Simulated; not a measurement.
An input for the program (ScIn):

run.py

```python
import json

import ase.io
import numpy as np

import dft as az

atoms = ase.io.read("POSCAR", format="vasp")

calculation = (
    az.Crystal.from_ase(atoms)
    .calculation()
    .kpoints(5, 5, 4)
    .functional("hiss")
    .pseudopotentials(kind="nc", accuracy="standard")
    .scf(extra_bands=6)
    .occupations(method="gaussian", width=0.02)
    .exact_exchange(singularity="none")
    .density_of_states(energy_step=0.05, projected=False)
    .forces()
    .stress()
    .band_table(publish=True)
    .basis("400 K")
)
outcome = calculation.run(threads=2, events_out="events.jsonl")

report = outcome.report
for line in open("events.jsonl"):
    event = json.loads(line)
    if event["event"] == "scf_iter":
        d = event["data"]
        print(f"SCF {d['iter']:3d}  HF = {d['harris_foulkes_ev']:.6f} eV  dr2 = {d['dr2_ev']:.2e} eV")
    elif event["event"] in ("relax_step", "md_step"):
        d = event["data"]
        print(f"{event['event']} {d['step']:3d}  E = {d['lagrangian_ev']:.6f} eV")
np.set_printoptions(precision=5, suppress=True, linewidth=110)
print("converged:", report["converged"], "after", report["n_iterations"], "iterations")
print(f"free energy {report['free_energy_ev']:.6f} eV, Fermi level {report['fermi_energy_ev']:.4f} eV")
for key in ("band_edges_ev", "magnetization_mub", "site_moments_mub", "site_moments_nc_mub", "forces_ev_ang",
                "stress_gpa", "kpoints_frac", "eigenvalues_ev"):
    if report.get(key) is not None:
        print(key, np.array(report[key]), sep="\n")
```

Contents of POSCAR:

```
ScIn
1.0
    3.1949435800      0.0000000000      0.0000000000
    0.0000000000      3.1949435800      0.0000000000
    0.0000000000      0.0000000000      4.3797353400
In Sc
1 1
Direct
    0.5000000000      0.5000000000      0.5000000000
    0.0000000000      0.0000000000      0.0000000000
```

Potentials or basis: PseudoDojo standard.

Command:

```console
$ python run.py
```

Task: What does the program do with it?

Result: The run stopped without a result. It printed:

Output:

```text
Traceback (most recent call last):
  File "run.py", line 23, in <module>
  [frames inside libraries left out]
dft.errors.InputError: .basis: cutoff (an energy: a number in eV, or e.g. 30 * az.Ry) is a number, got '400 K'
```

Time and hardware: the run behind this (2 atoms in its input) lasted 0.51 s of wall time on 2 threads of Intel Xeon 6975P-C (Granite Rapids). The host was shared, so the time is rough. The program was a development build.
